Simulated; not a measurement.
**InGaAs2: a As vacancy**

Aim: put a As vacancy into a supercell of InGaAs2 (R3m host), relax it, and see where its spin, its levels and any extra charge sit.

Program: an electronic-structure code. Level of theory: DFT PBE, scalar-relativistic, plane waves, PAW. These are calculated values, not measurements.

## Step 1: The starting structure

It takes space group R3m (No. 160, trigonal). Conventional cell: a = 4.229 Å, b = 4.229 Å, c = 20.702 Å, α = 90.00°, β = 90.00°, γ = 120.00°. Around In (site symmetry 3m) lie 4 As at 2.62 to 2.68 Å. Around Ga (site symmetry 3m) lie 4 As at 2.48 to 2.56 Å. Around As (site symmetry 3m) lie 1 Ga at 2.48 Å and 3 In at 2.62 Å. As (site symmetry 3m) is surrounded by 3 Ga at 2.56 Å and 1 In at 2.68 Å.

Coordinates:

```
In Ga As
1.0
     4.22883    7.32455    0.00000
     0.00000   -2.44152  -13.80102
   -12.68649    7.32455    0.00000
In Ga As
16 16 32
Direct
  0.76568 0.06271 0.92189
  0.26568 0.06272 0.92189
  0.51568 0.06271 0.67189
  0.39068 0.56271 0.79689
  0.01568 0.06271 0.67189
  0.89068 0.56271 0.79689
  0.26568 0.06271 0.42189
  0.14068 0.56271 0.54689
  0.76568 0.06271 0.42189
  0.64068 0.56271 0.54689
  0.01568 0.06271 0.17189
  0.89068 0.56271 0.29689
  0.51568 0.06271 0.17189
  0.39068 0.56271 0.29689
  0.64068 0.56271 0.04689
  0.14068 0.56271 0.04689
  0.95320 0.81282 0.98440
  0.45320 0.81282 0.98440
  0.70320 0.81282 0.73440
  0.57820 0.31282 0.85940
  0.20320 0.81282 0.73440
  0.07820 0.31282 0.85940
  0.45320 0.81282 0.48440
  0.32820 0.31282 0.60940
  0.95320 0.81282 0.48440
  0.82820 0.31282 0.60940
  0.20320 0.81282 0.23440
  0.07820 0.31282 0.35940
  0.70320 0.81282 0.23440
  0.57820 0.31282 0.35940
  0.82820 0.31282 0.10940
  0.32820 0.31282 0.10940
  0.99822 0.99287 0.99941
  0.49822 0.99287 0.99941
  0.74822 0.99287 0.74941
  0.62322 0.49287 0.87441
  0.24822 0.99287 0.74941
  0.12322 0.49287 0.87441
  0.49822 0.99287 0.49941
  0.37322 0.49287 0.62441
  0.99822 0.99287 0.49941
  0.87322 0.49287 0.62441
  0.24822 0.99287 0.24941
  0.12322 0.49287 0.37441
  0.74822 0.99287 0.24941
  0.62322 0.49287 0.37441
  0.87322 0.49287 0.12441
  0.37322 0.49287 0.12441
  0.81415 0.25660 0.93805
  0.31415 0.25660 0.93805
  0.56415 0.25660 0.68805
  0.43915 0.75660 0.81305
  0.06415 0.25660 0.68805
  0.93915 0.75660 0.81305
  0.31415 0.25660 0.43805
  0.18915 0.75660 0.56305
  0.81415 0.25660 0.43805
  0.68915 0.75660 0.56305
  0.06415 0.25660 0.18805
  0.93915 0.75660 0.31305
  0.56415 0.25660 0.18805
  0.43915 0.75660 0.31305
  0.68915 0.75660 0.06305
  0.18915 0.75660 0.06305
```

The runs take a perfect supercell of 64 atoms; the defect goes to fractional position (0.998, 0.993, 0.999).

## Step 2: The perfect supercell

File input.yaml:

```yaml
crystal:
  lattice:
    - [4.22883, 7.324548, 0.0]
    - [0.0, -2.441516, -13.801021]
    - [-12.68649, 7.324548, -1.0e-06]
  atoms:
    - { symbol: In, position: [0.765679, 0.062715, 0.921893] }
    - { symbol: In, position: [0.265679, 0.062715, 0.921893] }
    - { symbol: In, position: [0.515678, 0.062713, 0.671893] }
    - { symbol: In, position: [0.390678, 0.562713, 0.796893] }
    - { symbol: In, position: [0.015679, 0.062715, 0.671893] }
    - { symbol: In, position: [0.890679, 0.562715, 0.796893] }
    - { symbol: In, position: [0.265678, 0.062713, 0.421893] }
    - { symbol: In, position: [0.140678, 0.562713, 0.546893] }
    - { symbol: In, position: [0.765679, 0.062715, 0.421893] }
    - { symbol: In, position: [0.640679, 0.562715, 0.546893] }
    - { symbol: In, position: [0.015678, 0.062713, 0.171893] }
    - { symbol: In, position: [0.890678, 0.562713, 0.296893] }
    - { symbol: In, position: [0.515679, 0.062715, 0.171893] }
    - { symbol: In, position: [0.390679, 0.562715, 0.296893] }
    - { symbol: In, position: [0.640678, 0.562713, 0.046893] }
    - { symbol: In, position: [0.140679, 0.562715, 0.046893] }
    - { symbol: Ga, position: [0.953204, 0.812816, 0.984401] }
    - { symbol: Ga, position: [0.453204, 0.812815, 0.984401] }
    - { symbol: Ga, position: [0.703204, 0.812815, 0.734401] }
    - { symbol: Ga, position: [0.578204, 0.312816, 0.859401] }
    - { symbol: Ga, position: [0.203204, 0.812815, 0.734401] }
    - { symbol: Ga, position: [0.078204, 0.312816, 0.859401] }
    - { symbol: Ga, position: [0.453204, 0.812816, 0.484401] }
    - { symbol: Ga, position: [0.328204, 0.312816, 0.609401] }
    - { symbol: Ga, position: [0.953204, 0.812816, 0.484401] }
    - { symbol: Ga, position: [0.828204, 0.312816, 0.609401] }
    - { symbol: Ga, position: [0.203204, 0.812816, 0.234401] }
    - { symbol: Ga, position: [0.078204, 0.312816, 0.359401] }
    - { symbol: Ga, position: [0.703204, 0.812816, 0.234401] }
    - { symbol: Ga, position: [0.578204, 0.312816, 0.359401] }
    - { symbol: Ga, position: [0.828204, 0.312816, 0.109401] }
    - { symbol: Ga, position: [0.328204, 0.312816, 0.109401] }
    - { symbol: As, position: [0.998218, 0.992873, 0.999406] }
    - { symbol: As, position: [0.498218, 0.992873, 0.999406] }
    - { symbol: As, position: [0.748218, 0.992873, 0.749406] }
    - { symbol: As, position: [0.623218, 0.492873, 0.874406] }
    - { symbol: As, position: [0.248218, 0.992873, 0.749406] }
    - { symbol: As, position: [0.123218, 0.492873, 0.874406] }
    - { symbol: As, position: [0.498218, 0.992873, 0.499406] }
    - { symbol: As, position: [0.373218, 0.492873, 0.624406] }
    - { symbol: As, position: [0.998218, 0.992873, 0.499406] }
    - { symbol: As, position: [0.873218, 0.492873, 0.624406] }
    - { symbol: As, position: [0.248218, 0.992873, 0.249406] }
    - { symbol: As, position: [0.123218, 0.492873, 0.374406] }
    - { symbol: As, position: [0.748219, 0.992875, 0.249406] }
    - { symbol: As, position: [0.623219, 0.492875, 0.374406] }
    - { symbol: As, position: [0.873218, 0.492873, 0.124406] }
    - { symbol: As, position: [0.373218, 0.492873, 0.124406] }
    - { symbol: As, position: [0.814149, 0.256596, 0.93805] }
    - { symbol: As, position: [0.314149, 0.256596, 0.93805] }
    - { symbol: As, position: [0.564149, 0.256596, 0.68805] }
    - { symbol: As, position: [0.439149, 0.756596, 0.81305] }
    - { symbol: As, position: [0.064149, 0.256596, 0.68805] }
    - { symbol: As, position: [0.939149, 0.756596, 0.81305] }
    - { symbol: As, position: [0.314149, 0.256596, 0.43805] }
    - { symbol: As, position: [0.189149, 0.756596, 0.56305] }
    - { symbol: As, position: [0.814149, 0.256596, 0.43805] }
    - { symbol: As, position: [0.689149, 0.756596, 0.56305] }
    - { symbol: As, position: [0.064149, 0.256596, 0.18805] }
    - { symbol: As, position: [0.939149, 0.756596, 0.31305] }
    - { symbol: As, position: [0.564149, 0.256596, 0.18805] }
    - { symbol: As, position: [0.439149, 0.756596, 0.31305] }
    - { symbol: As, position: [0.689149, 0.756596, 0.06305] }
    - { symbol: As, position: [0.189149, 0.756596, 0.06305] }
basis:
  ecutwfc: 420
  fft_grid_basis: typed
kpoints:
  mp_grid: { grid: [2, 1, 1] }
hamiltonian:
  xc: pbe
  pseudopotentials: { kind: paw }
scf:
  occupations: { method: gaussian, width: 0.05 }
output:
  forces: true
  stress: false
  eigenvalues: true
  bader: false
  write_density: true
  volumetric_format: npy
```

On the command line:

```console
$ dft run input.yaml --threads 8 --pin off --max-ram 16384MiB --backend cpu --events-out ev --progress --plain --runs-dir out
```

The program printed, cut to the lines that bear on the results:

```text
Warning: the atoms were moved onto the symmetric positions of the space group found under crystal.symmetry.tolerance 1.0e-5 (fractional; no operation is sought that the atoms, as they stand in a round, miss by more than twice it, and no atom is moved by as much as it), and the run uses [...]
Warning: RAYON_NUM_THREADS=8 ignored (pool sized by the plan → 8); use --threads N
[...]
Pseudopotentials: kind: paw
Pseudopotential: In, paw, valence charge 13, recommended cutoff 420 eV (normal), In.paw
Pseudopotential: Ga, paw, valence charge 13, recommended cutoff 420 eV (normal), Ga.paw
Pseudopotential: As, paw, valence charge 15, recommended cutoff 420 eV (normal), As.paw
Functional definition: PBE
[...]
Crystal: 64 atoms, lattice volume = 1709.906 Å³
[...]
SCF iter   8: F=-305506.101417 eV  HF=-305506.101417 eV  |F-HF|=6.22e-8  |Δ(HF+E_count)|=   9.59e-8  Δρ=1.37e-6  dr2=8.48e-8  ethr=1.12e-11  ⟨swp⟩=10.0  Hψ=5077  notcnv=0
[...]
SCF converged after 8 iterations
Free energy (F): -305506.101417 eV
[...]
E sigma→0 (E₀):  -305506.086683 eV
Entropy (-TS):   -0.029468 eV (-0.460 meV/atom)
Fermi energy:    7.245600 eV
[...]
--- Forces (eV/Å), atoms counted from 1 ---
  atom   1  In     0.02539262    -0.00634389    -0.15949841
  atom   2  In     0.02539262    -0.00634389    -0.15949841
  atom   3  In     0.02539262    -0.00634389    -0.15949841
  atom   4  In     0.02539262    -0.00634389    -0.15949841
  atom   5  In     0.02539262    -0.00634389    -0.15949841
  atom   6  In     0.02539262    -0.00634389    -0.15949841
  atom   7  In     0.02539262    -0.00634389    -0.15949841
  atom   8  In     0.02539262    -0.00634389    -0.15949841
[...]
--- Band table (eV) ---
[...]
```

It took 21 s on 8 threads of Arm Neoverse V2, shared host; peak memory 7.8 GiB.

## Step 3: Relaxing the defect cell

Atoms within 3.2 Å of the site are nudged at random by about 0.03 Å, and the nearest get small starting moments, so that symmetry and spin can break.

Changes to input.yaml since step 2:

```diff
@@ -6,4 +6,4 @@
   atoms:
-    - { symbol: In, position: [0.765679, 0.062715, 0.921893] }
-    - { symbol: In, position: [0.265679, 0.062715, 0.921893] }
+    - { symbol: In, position: [0.7657475623, 0.0668069049, 0.9221732696], spin: 0.5 }
+    - { symbol: In, position: [0.266160643, 0.0623864947, 0.9208319062], spin: 0.5 }
     - { symbol: In, position: [0.515678, 0.062713, 0.671893] }
@@ -16,3 +16,3 @@
     - { symbol: In, position: [0.640679, 0.562715, 0.546893] }
-    - { symbol: In, position: [0.015678, 0.062713, 0.171893] }
+    - { symbol: In, position: [0.0132655908, 0.0619961009, 0.1726462708], spin: 0.5 }
     - { symbol: In, position: [0.890678, 0.562713, 0.296893] }
@@ -22,3 +22,3 @@
     - { symbol: In, position: [0.140679, 0.562715, 0.046893] }
-    - { symbol: Ga, position: [0.953204, 0.812816, 0.984401] }
+    - { symbol: Ga, position: [0.9588448531, 0.8141694008, 0.982593795], spin: 0.5 }
     - { symbol: Ga, position: [0.453204, 0.812815, 0.984401] }
@@ -38,3 +38,2 @@
     - { symbol: Ga, position: [0.328204, 0.312816, 0.109401] }
-    - { symbol: As, position: [0.998218, 0.992873, 0.999406] }
     - { symbol: As, position: [0.498218, 0.992873, 0.999406] }
@@ -70,2 +69,4 @@
     - { symbol: As, position: [0.189149, 0.756596, 0.06305] }
+magnetization:
+  spin_polarized: true
 basis:
@@ -83,5 +84,10 @@
   stress: false
-  eigenvalues: true
+  eigenvalues: false
   bader: false
-  write_density: true
+  write_density: false
   volumetric_format: npy
+  populations: true
+relax:
+  adjacent_minimum: "off"
+  max_steps: 30
+  f_tol: 0.05
```

On the command line:

```console
$ dft run input.yaml --threads 8 --pin off --max-ram 16384MiB --backend cpu --events-out ev --progress --plain --runs-dir out
```

The program printed:

```text
settings of this run that can trade accuracy for cost: output.eigenvalues: false. Do not mix this run's numbers with those of runs without the same settings; the input reference describes each key
Warning: RAYON_NUM_THREADS=8 ignored (pool sized by the plan → 8); use --threads N
Engine: dft, aarch64-unknown-linux-gnu
Pseudopotentials: kind: paw
Pseudopotential: In, paw, valence charge 13, recommended cutoff 420 eV (normal), In.paw
Pseudopotential: Ga, paw, valence charge 13, recommended cutoff 420 eV (normal), Ga.paw
Pseudopotential: As, paw, valence charge 15, recommended cutoff 420 eV (normal), As.paw
Functional definition: PBE
  parameter kappa = 0.804
  parameter beta = 0.06672455060314922
  exchange = pbe_x(kappa = kappa, mu = beta*pi^2/3)
  correlation = pbe_c(beta = beta)
Crystal: 63 atoms, lattice volume = 1709.906 Å³
Basis set: ecut = 420 eV, 33435 PW (Γ), exchange–correlation on 120×192×200 points (8 copies of the dense FFT grid, shifted against one another)
Bands: 530, of which v1, the nominal top of the filled ones, is band 441 counted from 1 (440 counted from 0)
Symmetry: 1 space group operations
Space group: P1 (ITA 1), of the structure as read, at distance tolerance 1.2e-4 Å
Magnetic group: BNS 1.1 (UNI 1), of the structure as read, at distance tolerance 1.2e-4 Å
k-points: 2
Non-local potential: In, projectors of the file, l = 0: 2, l = 1: 2, l = 2: 2, l = 3: 2
Non-local potential: Ga, projectors of the file, l = 0: 2, l = 1: 2, l = 2: 3, l = 3: 1
Non-local potential: As, projectors of the file, l = 0: 2, l = 1: 2, l = 2: 3, l = 3: 1
PAW form: soft (Blöchl's): semilocal exchange-correlation on the pseudo side does not see the compensation charge
PAW one-centre angular grid: In, 590 points (default); XC on 64 Gauss nodes
PAW one-centre angular grid: Ga, 590 points (default); XC on 64 Gauss nodes
PAW one-centre angular grid: As, 590 points (default); XC on 64 Gauss nodes
Initial density: superposition of atomic densities (chi_scale 0.1, normalization cell)
Starting moments: Σ|m| = 2 μB on 4 of 63 sites
Initial wavefunctions: pseudopotential atomic-orbital guess
Functional: x = pbe(κ = 0.804, μ = 0.2195149727645171), c = pbe(β = 0.06672455060314922)
iter 1 solved again at ethr=3.07e-3 eV; its pass at ethr=3.10e-3 eV (dr2=2.71e1 eV) is discarded
SCF iter   1: F=—  HF=-300654.106046 eV  |F-HF|=—  |Δ(HF+E_count)|=         —  Δρ=1.79e-2 (↑1.79e-2 ↓1.75e-2)  dr2=2.71e1  dr2_m=9.29e-1  M=0.227 μB ∫|m|=0.284 μB  β_m=0.30  ethr=3.07e-3  ⟨swp⟩=1.2  Hψ=10391  notcnv=0
preconditioner: auto → Kerker (q_TF=auto, 2.443 Å⁻¹)  [metal: Δε(μ)=0.040 eV  Ē_g=13.480 eV  σ=0.050 eV  W_gap=0.42  n_scr=426 (ndim 8)  ℏωp=21.5 eV  f_vac=0.017  D(μ)=12.53/eV (n_scr^D=46)]
spin=Collinear: Kerker preconditioning applied to the charge; magnetization (m = ρ↑ − ρ↓) channel mixes plain (no charge-response kernel on spin).
SCF iter   2: F=—  HF=-300651.132728 eV  |F-HF|=—  |Δ(HF+E_count)|=    2.97e0  Δρ=1.36e-2 (↑1.36e-2 ↓1.35e-2)  dr2=1.57e1  dr2_m=4.65e-1  M=0.062 μB ∫|m|=0.161 μB  β_m=0.30  ethr=3.07e-3  ⟨swp⟩=1.8  Hψ=2187  notcnv=0
preconditioner: auto → Resta (q_TF=auto, 2.443 Å⁻¹)  ε∞=3.5  [insulator: Δε(μ)=0.102 eV  Ē_g=13.639 eV  σ=0.050 eV  W_gap=0.85  n_scr=426 (ndim 8)  ℏωp=21.5 eV  f_vac=0.019  D(μ)=4.83/eV (n_scr^D=8)  ε∞_Penn≈3.5]
spin=Collinear: Resta preconditioning applied to the charge; magnetization (m = ρ↑ − ρ↓) channel mixes plain (no charge-response kernel on spin).
SCF iter   3: F=—  HF=-300647.960963 eV  |F-HF|=—  |Δ(HF+E_count)|=    3.17e0  Δρ=5.13e-3 (↑4.69e-3 ↓5.13e-3)  dr2=8.13e-1  dr2_m=2.32e-1  M=0.000 μB ∫|m|=0.140 μB  β_m=0.30  ethr=1.78e-3  ⟨swp⟩=4.0  Hψ=3286  notcnv=0
SCF iter   4: F=—  HF=-300647.826615 eV  |F-HF|=—  |Δ(HF+E_count)|=   1.34e-1  Δρ=3.33e-3 (↑3.33e-3 ↓3.16e-3)  dr2=2.06e-1  dr2_m=1.15e-1  M=0.000 μB ∫|m|=0.096 μB  β_m=0.30  ethr=9.23e-5  ⟨swp⟩=2.0  Hψ=4110  notcnv=0  defer=338
[... 152 lines left out ...]
    - { symbol: As, position: [1.000434027327684, 0.9928359304381972, 0.5000204463909839] }
    - { symbol: As, position: [0.872887406413128, 0.491538807753718, 0.6232233431686515] }
    - { symbol: As, position: [0.24979568982251246, 0.9957130241399057, 0.24496238831954] }
    - { symbol: As, position: [0.12583615102598694, 0.49222167724506344, 0.37377274248587833] }
    - { symbol: As, position: [0.7756591402053394, 0.9968648980328415, 0.23952218541900058] }
    - { symbol: As, position: [0.6249858062301049, 0.49376662580016384, 0.3746076002775618] }
    - { symbol: As, position: [0.8752862027531217, 0.4942132430008501, 0.1257480706078515] }
    - { symbol: As, position: [0.37486735177689695, 0.49536400167390193, 0.12604282725300572] }
    - { symbol: As, position: [0.8173102838693189, 0.26320148056848125, 0.9405413984963075] }
    - { symbol: As, position: [0.30995224699843427, 0.2521233904496102, 0.9402786241459069] }
    - { symbol: As, position: [0.5624757756343413, 0.2552729242510267, 0.6885419047102482] }
    - { symbol: As, position: [0.43784335966334986, 0.7555367503291457, 0.8121901090726824] }
    - { symbol: As, position: [0.06417919047912796, 0.2574199747006025, 0.6886065715287947] }
    - { symbol: As, position: [0.9385697755242683, 0.7550842006343979, 0.8118602905147781] }
    - { symbol: As, position: [0.3161277696896685, 0.25789068398769377, 0.4377506459674313] }
    - { symbol: As, position: [0.1914804049079416, 0.7579117803302683, 0.5638016573024958] }
    - { symbol: As, position: [0.8152969419429836, 0.2578971026102991, 0.43708068925058063] }
    - { symbol: As, position: [0.690780257982504, 0.7579143957749147, 0.5632001603842365] }
    - { symbol: As, position: [0.06684322771098489, 0.25666365436095645, 0.18591697439150479] }
    - { symbol: As, position: [0.9427624251626859, 0.7585470772339226, 0.31411770805124295] }
    - { symbol: As, position: [0.5642263550801181, 0.2570283366390373, 0.18791582952011338] }
    - { symbol: As, position: [0.44442974942134983, 0.761294498951243, 0.3130026346815541] }
    - { symbol: As, position: [0.6899236684719936, 0.7591180923116632, 0.06362432711624988] }
    - { symbol: As, position: [0.19463868715959534, 0.7581856671305598, 0.06426585135966179] }
--- Löwdin populations: 63 sites ---
  site symbol       q [e]    m [muB]
     0     In     12.6723    -0.0000
     1     In     12.8776    -0.0000
     2     In     12.7356     0.0000
     3     In     12.7216     0.0000
     4     In     12.7261     0.0000
     5     In     12.7232     0.0000
     6     In     12.7241    -0.0000
     7     In     12.7217     0.0000
     8     In     12.7223     0.0000
     9     In     12.7217     0.0000
    10     In     12.8429     0.0000
    11     In     12.7232     0.0000
    12     In     12.7379    -0.0000
    13     In     12.7228    -0.0000
    14     In     12.7220     0.0000
    15     In     12.7213     0.0000
    16     Ga     12.8751     0.0000
    17     Ga     12.9355    -0.0000
    18     Ga     12.9340     0.0000
    19     Ga     12.9298     0.0000
    20     Ga     12.9342     0.0000
    21     Ga     12.9284     0.0000
    22     Ga     12.9354     0.0000
    23     Ga     12.9247    -0.0000
    24     Ga     12.9329     0.0000
    25     Ga     12.9238     0.0000
    26     Ga     12.9348    -0.0000
    27     Ga     12.9239    -0.0000
    28     Ga     12.9333     0.0000
    29     Ga     12.9258    -0.0000
    30     Ga     12.9292    -0.0000
    31     Ga     12.9331     0.0000
    32     As     15.1872    -0.0000
    33     As     15.1848     0.0000
    34     As     15.1992    -0.0000
    35     As     15.1708     0.0000
    36     As     15.2007     0.0000
    37     As     15.1845     0.0000
    38     As     15.2014     0.0000
    39     As     15.1959     0.0000
    40     As     15.1971    -0.0000
    41     As     15.1850    -0.0000
    42     As     15.1970     0.0000
    43     As     15.1777     0.0000
    44     As     15.2021    -0.0000
    45     As     15.2015    -0.0000
    46     As     15.1944     0.0000
    47     As     15.0765     0.0000
    48     As     15.0797     0.0000
    49     As     15.0861    -0.0000
    50     As     15.0806    -0.0000
    51     As     15.0856    -0.0000
    52     As     15.0716    -0.0000
    53     As     15.0852     0.0000
    54     As     15.0788     0.0000
    55     As     15.0823    -0.0000
    56     As     15.0838     0.0000
    57     As     15.0726    -0.0000
    58     As     15.0831    -0.0000
    59     As     15.0855    -0.0000
    60     As     15.0802    -0.0000
    61     As     15.0727    -0.0000
    62     As     15.0737    -0.0000
  spilling = 0.001354 (of n_electrons = 881.000000)
settings of this run that can trade accuracy for cost: output.eigenvalues: false. Do not mix this run's numbers with those of runs without the same settings; the input reference describes each key
```

Wall time 9.1 min (8 threads of Arm Neoverse V2, shared host); peak memory 13 GiB.

```csv
step,energy from step 1 (eV),largest force component (eV/Å)
1,0.000,0.573
2,-0.286,0.223
3,-0.415,0.310
4,-0.474,0.208
5,-0.500,0.111
6,-0.519,0.097
7,-0.531,0.139
8,-0.563,0.176
9,-0.586,0.116
10,-0.554,0.254
11,-0.579,0.138
12,-0.598,0.035
```

[end of part 1 of 3]
